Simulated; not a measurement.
**Nudged elastic band run: Si$_{8}$AuO$_{16}$**

Input file:

```yaml
crystal:
  lattice:
    - [-4.1043, -4.1043, 0.0]
    - [4.1043, -4.1043, 0.0]
    - [0.0, 0.0, 5.2834]
  atoms:
    - { symbol: Si, position: [0.52809284, 0.49935427, 0.00717047] }
    - { symbol: Si, position: [0.00344437, 0.51512048, 0.25606663] }
    - { symbol: O, position: [0.19690876, 0.57037298, 0.03378358] }
    - { symbol: O, position: [-0.01945353, 0.20543255, 0.25917632] }
    - { symbol: O, position: [0.81743005, 0.505666, -0.00052722] }
    - { symbol: O, position: [-0.02751896, 0.81550199, 0.25333776] }
    - { symbol: Si, position: [0.51559817, 0.4963856, 0.49443609] }
    - { symbol: Si, position: [0.00046772, 0.52762065, 0.74331466] }
    - { symbol: O, position: [0.20589393, 0.5191782, 0.49133684] }
    - { symbol: O, position: [-0.07058973, 0.19648251, 0.7166798] }
    - { symbol: O, position: [0.81595821, 0.52737832, 0.49718205] }
    - { symbol: O, position: [-0.00579568, 0.81696745, 0.75103006] }
    - { symbol: Si, position: [-0.02782179, -1.15e-05, 0.00719025] }
    - { symbol: Si, position: [0.49681735, -0.01575788, 0.25608235] }
    - { symbol: O, position: [0.68284789, -0.00626305, -0.0005196] }
    - { symbol: O, position: [0.52779983, 0.68385911, 0.2533217] }
    - { symbol: O, position: [0.30337777, -0.07107504, 0.03381467] }
    - { symbol: O, position: [0.51970736, 0.29393187, 0.2591727] }
    - { symbol: Si, position: [-0.01532301, 0.00299731, 0.49444969] }
    - { symbol: Si, position: [0.49979511, -0.0283035, 0.74335006] }
    - { symbol: O, position: [0.68429611, -0.02799235, 0.49721072] }
    - { symbol: O, position: [0.50604733, 0.68238139, 0.75102454] }
    - { symbol: O, position: [0.29437212, -0.01981586, 0.49133221] }
    - { symbol: O, position: [0.57084017, 0.3029496, 0.71675084] }
    - { symbol: Au, position: [0.25012711, 0.2496286, 0.87528542] }
magnetization:
  spin_polarized: true
basis:
  ecutwfc: 420.0
kpoints:
  mp_grid: { grid: [2, 2, 2] }
hamiltonian:
  xc: pbe
  pseudopotentials: { kind: paw, paw: { folder: soft_1 } }
scf:
  occupations: { method: gaussian, width: 0.05 }
  lower_state_search: "off"
neb:
  images: 3
  f_tol: 0.03
  initial_path: idpp
  max_iterations: 66
  final_atoms:
    - { symbol: Si, position: [0.51573642, 0.49598419, 0.00604813] }
    - { symbol: Si, position: [0.00356401, 0.51490054, 0.24432064] }
    - { symbol: O, position: [0.20601155, 0.51887467, 0.00910501] }
    - { symbol: O, position: [-0.01934299, 0.20517638, 0.24124963] }
    - { symbol: O, position: [0.81610484, 0.52703033, 0.00321342] }
    - { symbol: O, position: [-0.02748698, 0.81527453, 0.24715469] }
    - { symbol: Si, position: [0.52830171, 0.49891617, 0.49330491] }
    - { symbol: Si, position: [0.00062066, 0.5274554, 0.75707229] }
    - { symbol: O, position: [0.19700926, 0.57005708, 0.4666541] }
    - { symbol: O, position: [-0.07058265, 0.19616285, 0.78372788] }
    - { symbol: O, position: [0.8175963, 0.5053689, 0.50091532] }
    - { symbol: O, position: [-0.00581913, 0.81674921, 0.74944826] }
    - { symbol: Si, position: [-0.01536875, 0.00273445, 0.00604552] }
    - { symbol: Si, position: [0.49681195, -0.01620094, 0.24431404] }
    - { symbol: O, position: [0.68425197, -0.02830994, 0.00319851] }
    - { symbol: O, position: [0.52788278, 0.68343196, 0.24715414] }
    - { symbol: O, position: [0.29436108, -0.02016597, 0.00911387] }
    - { symbol: O, position: [0.51969097, 0.29353272, 0.24126215] }
    - { symbol: Si, position: [-0.02794613, -0.00022002, 0.49330378] }
    - { symbol: Si, position: [0.49973946, -0.02878018, 0.75704883] }
    - { symbol: O, position: [0.68278543, -0.00664432, 0.50091413] }
    - { symbol: O, position: [0.50619369, 0.68195365, 0.74944874] }
    - { symbol: O, position: [0.30341869, -0.07140091, 0.4666711] }
    - { symbol: O, position: [0.57088299, 0.30259848, 0.78364702] }
    - { symbol: Au, position: [0.25015138, 0.24930963, 0.62518398] }
  order_check: true
```

Command:

```bash
$ dft run input.yaml --threads 2 --pin off --max-ram 5120MiB --backend cpu --events-out ev --progress --plain --runs-dir out
```

Output, in part (warnings, iteration lines):

```
NEB end point (image 0): max|allowed force component| = 1.029e-2 eV/Å (the criterion of neb.relax_end_points is 1.000e-2)
NEB end point (image 4): max|allowed force component| = 4.219e-3 eV/Å (the criterion of neb.relax_end_points is 1.000e-2)
NEB iter   1: max|band force component| = 5.332e0 eV/Å  barrier→ = 2.4689 eV  barrier← = 2.4690 eV  Δτ_max = 0.0846 Å  (62 SCF iters)
NEB iter   2: max|band force component| = 1.812e0 eV/Å  barrier→ = 1.5546 eV  barrier← = 1.5547 eV  Δτ_max = 0.0562 Å  (29 SCF iters)
NEB iter   3: max|band force component| = 1.012e0 eV/Å  barrier→ = 1.2888 eV  barrier← = 1.2889 eV  Δτ_max = 0.0806 Å  (24 SCF iters)
NEB iter   4: max|band force component| = 7.673e-1 eV/Å  barrier→ = 1.1053 eV  barrier← = 1.1054 eV  Δτ_max = 0.0461 Å  (28 SCF iters)
NEB iter   5: max|band force component| = 8.093e-1 eV/Å  barrier→ = 0.9897 eV  barrier← = 0.9898 eV  Δτ_max = 0.0228 Å  (26 SCF iters)
NEB iter   6: max|band force component| = 8.140e-1 eV/Å  barrier→ = 0.9357 eV  barrier← = 0.9358 eV  Δτ_max = 0.0461 Å  (26 SCF iters)
NEB iter   7: max|band force component| = 4.534e-1 eV/Å  barrier→ = 0.9177 eV  barrier← = 0.9177 eV  CI = image 2  Δτ_max = 0.0191 Å  (26 SCF iters)
NEB iter   8: max|band force component| = 3.017e-1 eV/Å  barrier→ = 0.8913 eV  barrier← = 0.8913 eV  CI = image 2  Δτ_max = 0.0456 Å  (25 SCF iters)
[... lines left out ...]
Error: NEB band did not converge after 66 iterations: max|band force component| = 5.08e-1 eV/Å (threshold 3.0e-2); raise `neb.max_iterations` in a new run, which can start from the last band evaluated (`neb.initial_path`, with `crystal.atoms` and `neb.final_atoms` set to its first and last images), …
```

The run ended unconverged. The band didn't meet its force threshold, so its energies are provisional: the largest band force was still 0.51 eV/Å, and over the last iterations the top moved between 0.90 and 0.95 eV. Limits of this set-up: coarse k mesh, a small cell, in which the defect meets its images.

Final band (atoms are numbered from 1 in the order of the input):

```
image  path coordinate (Å)  energy (eV)  Si1–Au25 (Å)  O3–Au25 (Å)  Si13–Au25 (Å)
    0                 0.00         0.00          2.28         2.06           2.28
    1                 0.46         0.44          2.35         2.10           2.35
    2                 0.92         0.90          2.53         2.26           2.53
    3                 1.48         0.74          2.73         2.46           2.78
    4                 2.04         0.00          2.91         2.57           2.91
```

Time of the run: 18 min on 2 threads of Arm Neoverse V2, with other jobs on the host, peak memory 1 GiB.
